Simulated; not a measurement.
Wanted: the native input for a run.

* Task: relaxation of cell and atoms
* Functional: PBE0
* Potentials or basis: built-in PAW
* Cutoff: 420 eV (not typed: the program's choice for these potentials)
* k mesh: 6 × 6 × 4
* Occupations: fermi-dirac, width 0.05 eV
* Spin: no spin polarisation

ZnCdO2:

```
Cd Zn O
1.0
     3.44643    0.00000    0.00000
    -1.72322    2.98470    0.00000
     0.00000    0.00000    5.70527
Cd Zn O
1 1 2
Cartesian
  1.7232 0.9949 2.7981
  0.0000 0.0000 5.6878
  0.0000 0.0000 3.7120
  1.7232 0.9949 0.5591
```

The cell comes from a database or a generator and needn't be the stable form of this composition.

One way to write it, as run:

input

```
crystal:
  lattice:
    - [3.4464314246, 0.0, 0.0]
    - [-1.7232157123, 2.9846971661, 0.0]
    - [0.0, 0.0, 5.705266]
  atoms:
    - { symbol: Cd, position: [0.6666666667, 0.3333333333, 0.490441] }
    - { symbol: Zn, position: [0.0, 0.0, 0.996937] }
    - { symbol: O, position: [0.0, 0.0, 0.650632] }
    - { symbol: O, position: [0.6666666667, 0.3333333333, 0.097991] }
hamiltonian:
  xc: pbe0
  pseudopotentials: { kind: paw }
kpoints:
  mp_grid: { grid: [6, 6, 4] }
scf:
  occupations: { method: fermi_dirac, width: 0.05 }
output:
  forces: true
  stress: true
  eigenvalues: true
relax:
  f_tol: 0.01
  max_steps: 40
  cell: { stress_tol: 0.05 }
```

Results of the run:

The relaxed volume is 14.02 Å³/atom and the relaxed cell is a = 3.402 Å, b = 3.402 Å, c = 5.597 Å, α = 90.00°, β = 90.00°, γ = 120.00°. The space group after relaxing (to 0.05 Å) is P3m1 (No. 156), the energy gained by relaxing is 12.3 meV/atom and the ionic steps are 7. The pressure after relaxing is 0.0 GPa, the largest force after relaxing is 0.003 eV/Å and the band gap on the k mesh is 2.18 eV, direct.

Caveat: the plane-wave basis is chosen anew once the cell has moved, so the energies of steps on either side of that aren't comparable; the pressure holds a Pulay correction of +0.5 GPa for the finite cutoff; the PAW data sets come from PBE, with cores solved anew for the run's functional, which leaves a small shift of forces and pressure.

Run time: 2.2 min on 1 × NVIDIA H100 80GB HBM3 with 2 threads of AMD EPYC 7R13 Processor (Zen 3) (shared host), peak memory 3 GiB.
